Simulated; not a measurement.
Input of a run:

Contents of input.yaml:

```yaml
crystal:
  lattice:
    - [1.6162758821, 0.9331573156, 5.3064719008]
    - [-1.6162758821, 0.9331573156, 5.3064719008]
    - [0.0, -1.8663146312, 5.3064719008]
  atoms:
    - { symbol: Ta, position: [0.5, 0.5, 0.5] }
    - { symbol: Zr, position: [0.0, 0.0, 0.0] }
    - { symbol: C, position: [0.24527677, 0.24527677, 0.24527677] }
    - { symbol: C, position: [0.75472323, 0.75472323, 0.75472323] }
hamiltonian:
  xc: pbesol
  pseudopotentials: { kind: paw }
kpoints:
  mp_grid: { grid: [8, 8, 8] }
scf:
  occupations: { method: fermi_dirac, width: 0.05 }
output:
  forces: true
  stress: true
elastic:
  mode: relaxed_ion
  stencil: two_point
```

Potentials or basis: built-in PAW.

Launch:

```bash
$ dft run input.yaml --threads 2 --pin off --max-ram 5632MiB --backend cpu --events-out ev --progress --plain --runs-dir out
```

Q: Predict the Voigt bulk modulus.

A: 263 GPa.

Q: Estimate the band gap on the k mesh.

A: None (metal or under the smearing width).

Elastic tensor in Voigt notation (GPa, in the Cartesian axes of the cell as first typed):
```
514 126 145  28   0   0
126 514 145 -28   0   0
146 146 502   0   0   0
 28 -28   0 209   0   0
  0   0   0   0 209  28
  0   0   0   0  28 194
```

Caveat: the cell is more than 3 GPa from zero pressure, which shifts response properties; elastic constants of metals need much finer meshes, so these are rough; the PAW data sets come from PBE, with cores solved anew for the run's functional, which leaves a small shift of forces and pressure. The run has no spin-orbit coupling, so splittings on Ta are missing.

Time and hardware: the PBEsol elastic-constant run behind this (4 atoms in its input) took 42 s of wall time on 2 threads of Intel Xeon 6975P-C (Granite Rapids), with a peak memory of 0.58 GiB. The host was shared, so the time is rough. The program was a development build.
